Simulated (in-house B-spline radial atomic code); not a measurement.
# Er⁶⁺: density, ELF and screening along the radius

Aim: the shell structure of Er⁶⁺ in the radial density, the electron localisation function and the screened nuclear charge, under several settings.

The numbers are computed with in-house B-spline radial atomic code version 1 (several methods, spin-polarised, as named in each step; spherical all-electron atom at the radial basis limit), except any that are marked as measured or tabulated.

### Step 1. What is computed

```
element       : erbium (Z = 68)
charge        : +6
electrons     : 62
configuration : [Kr] 4d10 4f10 5s2 5p4
nucleus       : point (non-relativistic runs) or finite (X2C runs)
```

Outer shells as boxes (Hund's rule):

[Kr] 4d10 4f10 5s2 5p4
```
[Kr] core
4d [↑↓][↑↓][↑↓][↑↓][↑↓]
4f [↑↓][↑↓][↑↓][↑ ][↑ ][↑ ][↑ ]
5s [↑↓]
5p [↑↓][↑ ][↑ ]
```

Where spins are not typed, each open shell is filled with up spins first.

### Step 2. PBE, X2C, [Kr] 4d10 4f10 5s2 5p4

Settings, as recorded:

```ini
Z = 68
electrons = 62.0
configuration = [Kr] 4d10 4f10 5s2 5p4
hamiltonian = x2c
method = pbe,pbe
spin_polarised = True
nucleus = fermi
rms_radius = 5.2516
mass_number = 166
atomic_mass = 165.930301067
speed_of_light = 137.035999084
```

On the command line:

```
$ python run_scf.py task.json out
```

The settings of every run stand in task.json; they run in order.

The program writes no log. Results of the run, from its result record (rounded, main fields):

```text
{
  "status": "converged",
  "scf [iteration, energy, orbital gradient]": [
    [1, -13021.7272737, 0.912],
    [2, -13038.9712572, 1.57],
    [3, -13075.3378854, 0.298],
    [4, -13076.419145, 0.0895],
    [5, -13076.5337022, 0.0322],
    [6, -13076.5442449, 0.0102],
    [7, -13076.5467113, 0.00277],
    [8, -13076.5468239, 8.35e-05],
    [9, -13076.5468241, 2.27e-06],
    [10, -13076.5468241, 9.93e-08]
  ],
  "energy [hartree]": {"total": -13076.5468241, "kinetic": 14441.6238395, "nuclear": -32165.3377025, "coulomb": 4926.11228782, "xc": -278.945248895},
  "orbitals [hartree, bohr; first row names the columns]": [
    ["name", "occ", "eps", "<r>", "<r^2>", "<1/r>", "r_max"],
    ["1s up", 1.0, -2105.6293, 0.019619, 0.00053542, 83.916, 0.011969],
    ["1s down", 1.0, -2105.6223, 0.019619, 0.00053541, 83.916, 0.011969],
    ["2s up", 1.0, -356.53116, 0.085747, 0.00875, 19.458, 0.073093],
    ["2s down", 1.0, -356.52596, 0.085746, 0.0087496, 19.458, 0.073093],
    ["2p up", 3.0, -316.48374, 0.076237, 0.0071133, 16.854, 0.05905],
    ["2p down", 3.0, -316.47657, 0.076236, 0.0071131, 16.854, 0.059051],
    ["3s up", 1.0, -82.573044, 0.22498, 0.057989, 6.9983, 0.2074],
    ["3s down", 1.0, -82.498445, 0.22486, 0.057926, 7.0029, 0.20734],
    ["3p up", 3.0, -70.329528, 0.22398, 0.058252, 6.291, 0.20376],
    ["3p down", 3.0, -70.254479, 0.22383, 0.058176, 6.2953, 0.20369],
    ["3d up", 5.0, -54.631256, 0.20386, 0.048793, 5.8973, 0.16637],
    ["3d down", 5.0, -54.572717, 0.20369, 0.048704, 5.9013, 0.16629],
    ["4s up", 1.0, -19.040505, 0.5072, 0.29061, 2.9037, 0.47411],
    ["4s down", 1.0, -18.885828, 0.5073, 0.29067, 2.9018, 0.47415],
    ["4p up", 3.0, -14.9851, 0.53671, 0.32784, 2.6015, 0.49471],
    ["4p down", 3.0, -14.832448, 0.53677, 0.32785, 2.5999, 0.49475],
    ["4d up", 5.0, -9.4618488, 0.57937, 0.38913, 2.2888, 0.51101],
    ["4d down", 5.0, -9.3090008, 0.57935, 0.38904, 2.2878, 0.51108],
    ["4f up", 7.0, -3.4223154, 0.70699, 0.62164, 1.7883, 0.49998],
    ["4f down", 3.0, -3.2643259, 0.70968, 0.62827, 1.7851, 0.50069],
    ["5s up", 1.0, -4.9178542, 1.1722, 1.5349, 1.1525, 1.0794],
    ["5s down", 1.0, -4.7671343, 1.1786, 1.5533, 1.1464, 1.0809],
    ["5p up", 3.0, -3.8444843, 1.3172, 1.9438, 0.99825, 1.1996],
    ["5p down", 1.0, -3.7059963, 1.3308, 1.9868, 0.98743, 1.2048]
  ],
  "sum_r [bohr^k]": {"-1": 487.0723, "1": 29.23885, "2": 24.59575},
  "radius_at_0.001 [bohr]": 2.745,
  "radius_enclosing_fraction [bohr]": {"0.5": 0.3657, "0.9": 1.048, "0.99": 1.866},
  "slater [hartree]": {
    "F0(4f up,4f up)": 1.3018,
    "F2(4f up,4f up)": 0.62593,
    "F4(4f up,4f up)": 0.39405,
    "F6(4f up,4f up)": 0.28385,
    "F0(4f up,4f down)": 1.3,
    "F2(4f up,4f down)": 0.62463,
    "F4(4f up,4f down)": 0.39316,
    "F6(4f up,4f down)": 0.28319,
    "F0(4f up,5p up)": 0.81904,
    "F2(4f up,5p up)": 0.2821,
    "G2(4f up,5p up)": 0.13347,
    "G4(4f up,5p up)": 0.10714,
    "F0(4f up,5p down)": 0.81267,
    "F2(4f up,5p down)": 0.27801,
    "F0(4f down,4f down)": 1.2981,
    "F2(4f down,4f down)": 0.62333,
    "F4(4f down,4f down)": 0.39227,
    "F6(4f down,4f down)": 0.28254,
    "F0(4f down,5p up)": 0.81842,
    "F2(4f down,5p up)": 0.28223,
    "F0(4f down,5p down)": 0.81205,
    "F2(4f down,5p down)": 0.27815,
    "G2(4f down,5p down)": 0.13201,
    "G4(4f down,5p down)": 0.10562,
    "F0(5p up,5p up)": 0.68227,
    "F2(5p up,5p up)": 0.37214,
    "F0(5p up,5p down)": 0.6788,
    "F2(5p up,5p down)": 0.36987,
    "F0(5p down,5p down)": 0.67539,
    "F2(5p down,5p down)": 0.36767
  }
}
```

Run time: 0.21 s. Hardware: 1 thread, shared host.

radius_at_0.001 is where the density falls to 0.001 electrons per bohr³.

The record's radial tables, every 2nd point:

```
r (bohr)  4πr²n (1/bohr)      ELF  screened charge r·V (e)  reduced gradient s  4πr²(n↑−n↓)
 0.00347           40.98   0.9988                    66.36              0.6577      0.00007
 0.00524           61.43   0.9973                    65.57              0.6238    0.0007961
 0.00791           82.19   0.9908                    64.45              0.6370     0.003626
  0.0119           93.56   0.9526                    62.92              0.6935      0.01282
  0.0180           88.38   0.7039                    60.80              0.7453      0.03813
  0.0272           80.36   0.3294                    57.94              0.5623      0.08773
  0.0410           98.96   0.5055                    54.12              0.2853       0.1303
  0.0619           122.4   0.7436                    49.19              0.3777      0.07195
  0.0934           100.0   0.4474                    43.30              0.4819      0.02016
   0.141           100.4   0.4885                    36.40              0.2143       0.4625
   0.213           97.51   0.7168                    28.95              0.4385        1.445
   0.321           50.42   0.2396                    21.81              0.3801        4.090
   0.484           59.60   0.7028                    14.84              0.2630        6.231
   0.731           31.54   0.4884                    9.827              0.5992        4.494
    1.10           12.55   0.4114                    7.206              0.6140        3.705
    1.67           3.679   0.5145                    6.159               1.346        1.352
    2.51          0.2312  0.05805                    6.005               5.094      0.08758
    3.79        0.001243  0.00009                    6.000               41.28    0.0004354
```

### Step 3. Hartree-Fock, X2C, [Kr] 4d10 4f10 5s2 5p4

The settings differ from step 2 so:

```diff
@@ -4,3 +4,3 @@
 hamiltonian = x2c
-method = pbe,pbe
+method = hf
 spin_polarised = True
```

Results of the run:

```text
{
  "status": "converged",
  "iterations": 11,
  "energy [hartree]": {"total": -13072.3574254, "kinetic": 14437.6011806, "nuclear": -32163.9755523, "coulomb": 4927.29123499, "exact_exchange": -273.27428873},
  "orbitals [hartree, bohr; first row names the columns]": [
    ["name", "occ", "eps", "<r>"],
    ["1s up", 1.0, -2126.4693, 0.019613],
    ["1s down", 1.0, -2126.4551, 0.019613],
    ["2s up", 1.0, -364.78875, 0.085662],
    ["2s down", 1.0, -364.77808, 0.085658],
    ["2p up", 3.0, -323.51602, 0.076263],
    ["2p down", 3.0, -323.49907, 0.076262],
    ["3s up", 1.0, -86.499142, 0.22433],
    ["3s down", 1.0, -86.360111, 0.22411],
    ["3p up", 3.0, -73.653759, 0.22354],
    ["3p down", 3.0, -73.49236, 0.22327],
    ["3d up", 5.0, -57.186371, 0.20387],
    ["3d down", 5.0, -57.026014, 0.20336],
    ["4s up", 1.0, -20.925384, 0.50743],
    ["4s down", 1.0, -20.586493, 0.50749],
    ["4p up", 3.0, -16.58961, 0.53644],
    ["4p down", 3.0, -16.215417, 0.53721],
    ["4d up", 5.0, -10.608775, 0.58019],
    ["4d down", 5.0, -10.155863, 0.57993],
    ["4f up", 7.0, -3.967767, 0.69414],
    ["4f down", 3.0, -3.7175469, 0.70078],
    ["5s up", 1.0, -5.4173076, 1.1858],
    ["5s down", 1.0, -5.0027128, 1.1957],
    ["5p up", 3.0, -4.1422274, 1.3241],
    ["5p down", 1.0, -3.9205643, 1.3481]
  ],
  "sum_r [bohr^k]": {"-1": 487.0353, "1": 29.19296, "2": 24.51507}
}
```

Wall time 0.37 s (1 thread, shared host).

The record's radial tables, every 4th point:

```
r (bohr)  4πr²n (1/bohr)      ELF  screened charge r·V (e)  reduced gradient s  4πr²(n↑−n↓)
 0.00349           41.20   0.9988                    66.35              0.6560    0.0001148
 0.00795           82.43   0.9908                    64.44              0.6369     0.003711
  0.0181           88.23   0.6983                    60.76              0.7458      0.03821
  0.0413           99.51   0.5124                    54.04              0.2834       0.1281
  0.0941           99.42   0.4388                    43.18              0.4807     0.006077
   0.215           96.52   0.7143                    28.77              0.4473        1.482
   0.489           59.82   0.7082                    14.64              0.2675        6.404
    1.12           11.89   0.4144                    7.125              0.6286        3.573
    2.54          0.2080  0.06504                    6.004               5.370      0.07214
```

### Step 4. OLYP, X2C, [Kr] 4d10 4f10 5s2 5p4

The settings differ from step 3 so:

```diff
@@ -4,3 +4,3 @@
 hamiltonian = x2c
-method = hf
+method = optx,lyp
 spin_polarised = True
```

Results of the run:

```text
{
  "status": "converged",
  "iterations": 10,
  "energy [hartree]": {"total": -13081.1987249, "kinetic": 14446.1318657, "nuclear": -32174.9584871, "coulomb": 4931.4045621, "xc": -283.776665639},
  "orbitals [hartree, bohr; first row names the columns]": [
    ["name", "occ", "eps", "<r>"],
    ["1s up", 1.0, -2105.3745, 0.019622],
    ["1s down", 1.0, -2105.367, 0.019622],
    ["2s up", 1.0, -356.7256, 0.085748],
    ["2s down", 1.0, -356.71891, 0.085746],
    ["2p up", 3.0, -316.70503, 0.076235],
    ["2p down", 3.0, -316.6962, 0.076235],
    ["3s up", 1.0, -82.659013, 0.22497],
    ["3s down", 1.0, -82.57701, 0.22483],
    ["3p up", 3.0, -70.42301, 0.22394],
    ["3p down", 3.0, -70.340262, 0.22377],
    ["3d up", 5.0, -54.750611, 0.20374],
    ["3d down", 5.0, -54.686159, 0.20355],
    ["4s up", 1.0, -19.072053, 0.507],
    ["4s down", 1.0, -18.910471, 0.50714],
    ["4p up", 3.0, -15.017199, 0.53646],
    ["4p down", 3.0, -14.85798, 0.53653],
    ["4d up", 5.0, -9.4985224, 0.57875],
    ["4d down", 5.0, -9.3378482, 0.57867],
    ["4f up", 7.0, -3.4527073, 0.70415],
    ["4f down", 3.0, -3.2827698, 0.70643],
    ["5s up", 1.0, -4.9359778, 1.1692],
    ["5s down", 1.0, -4.7663541, 1.1763],
    ["5p up", 3.0, -3.857403, 1.3125],
    ["5p down", 1.0, -3.7015941, 1.33]
  ],
  "sum_r [bohr^k]": {"-1": 487.2088, "1": 29.17911, "2": 24.47339}
}
```

It took 0.21 s on 1 thread, shared host.

The record's radial tables, every 4th point:

```
r (bohr)  4πr²n (1/bohr)      ELF  screened charge r·V (e)  reduced gradient s  4πr²(n↑−n↓)
 0.00347           40.96   0.9988                    66.36              0.6575      0.00002
 0.00791           82.18   0.9908                    64.45              0.6368     0.003568
  0.0180           88.38   0.7039                    60.80              0.7453      0.03853
  0.0410           98.98   0.5055                    54.11              0.2853       0.1316
  0.0934           100.1   0.4473                    43.29              0.4814      0.01956
   0.213           97.52   0.7162                    28.92              0.4386        1.454
   0.484           59.68   0.7028                    14.81              0.2636        6.252
    1.10           12.54   0.4133                    7.191              0.6139        3.722
    2.51          0.2295  0.05782                    6.005               4.995      0.08237
```

### Step 5. PBE, non-rel., [Kr] 4d10 4f11 5s2 5p3

Settings, as recorded:

```ini
Z = 68
electrons = 62.0
configuration = [Kr] 4d10 4f11 5s2 5p3
hamiltonian = nr
method = pbe,pbe
spin_polarised = True
```

Results of the run:

```text
{
  "status": "converged",
  "iterations": 10,
  "energy [hartree]": {"total": -12491.8744445, "kinetic": 12488.5133291, "nuclear": -29524.2562246, "coulomb": 4807.06158019, "xc": -263.193129265},
  "orbitals [hartree, bohr; first row names the columns]": [
    ["name", "occ", "eps", "<r>"],
    ["1s up", 1.0, -1966.5767, 0.022295],
    ["1s down", 1.0, -1966.5675, 0.022295],
    ["2s up", 1.0, -319.65992, 0.094597],
    ["2s down", 1.0, -319.6533, 0.094595],
    ["2p up", 3.0, -305.25317, 0.080134],
    ["2p down", 3.0, -305.24402, 0.080134],
    ["3s up", 1.0, -73.522834, 0.24249],
    ["3s down", 1.0, -73.455194, 0.24238],
    ["3p up", 3.0, -66.996726, 0.23231],
    ["3p down", 3.0, -66.933432, 0.23219],
    ["3d up", 5.0, -54.833909, 0.20506],
    ["3d down", 5.0, -54.786756, 0.20493],
    ["4s up", 1.0, -16.622037, 0.54518],
    ["4s down", 1.0, -16.505252, 0.54517],
    ["4p up", 3.0, -14.000837, 0.55615],
    ["4p down", 3.0, -13.88322, 0.55604],
    ["4d up", 5.0, -9.2855184, 0.5835],
    ["4d down", 5.0, -9.1650416, 0.58293],
    ["4f up", 7.0, -3.3683347, 0.70971],
    ["4f down", 4.0, -3.2331824, 0.70557],
    ["5s up", 1.0, -4.4630397, 1.2647],
    ["5s down", 1.0, -4.285627, 1.27],
    ["5p up", 3.0, -3.6865856, 1.3694]
  ],
  "sum_r [bohr^k]": {"-1": 434.1802, "1": 29.3352, "2": 24.55884}
}
```

Wall time 0.19 s (1 thread, shared host).

Fields along the radius, from the same record (one point in 4):

```
r (bohr)  4πr²n (1/bohr)      ELF  screened charge r·V (e)  reduced gradient s  4πr²(n↑−n↓)
 0.00350           21.47   0.9988                    66.50              0.4229     -0.00003
 0.00799           61.04   0.9935                    64.67              0.5104     0.002469
  0.0182           86.36   0.8233                    61.06              0.6861      0.03809
  0.0416           90.06   0.4228                    54.38              0.3044       0.1730
  0.0950           103.7   0.5058                    43.38              0.4660      0.01212
   0.217           96.95   0.7129                    28.80              0.4186        1.241
   0.495           60.05   0.7015                    14.45              0.2564        4.936
    1.13           11.06   0.3537                    7.086              0.6574        4.080
    2.58          0.1995  0.07229                    6.004               5.360       0.1359
```

### Step 6. The runs side by side

| run | total energy (hartree) | highest level (eV) | radius holding 50 / 90 / 99 % (bohr) | radius at n = 0.001 (bohr) | ELF minima on the full grid (bohr) |
| --- | --- | --- | --- | --- | --- |
| PBE, X2C, [Kr] 4d10 4f10 5s2 5p4 | -13076.5468 | -88.827 | 0.366 / 1.05 / 1.87 | 2.75 | 0.027, 0.12, 0.32, 0.90 |
| Hartree-Fock, X2C, [Kr] 4d10 4f10 5s2 5p4 | -13072.3574 | -101.16 | 0.366 / 1.04 / 1.87 | 2.75 | 0.027, 0.12, 0.32, 0.91 |
| OLYP, X2C, [Kr] 4d10 4f10 5s2 5p4 | -13081.1987 | -89.329 | 0.365 / 1.04 / 1.86 | 2.75 | 0.027, 0.12, 0.32, 0.90 |
| PBE, non-rel., [Kr] 4d10 4f11 5s2 5p3 | -12491.8744 | -87.979 | 0.370 / 1.03 / 1.89 | 2.77 | 0.034, 0.12, 0.33, 0.92 |

What this shows: In the first run ELF has 4 minima on the grid, which mark the borders between shells. On the record's full grid the screened charge (r times the electrostatic potential) falls from 67.9 near the nucleus to 6.00 at 4.7 bohr; far out it tends to the net charge, 6. The grid is coarse (about 23 % a step), so the places of minima are rough. For X2C runs ELF uses the non-relativistic kinetic energy density, and the fields carry no picture-change correction.
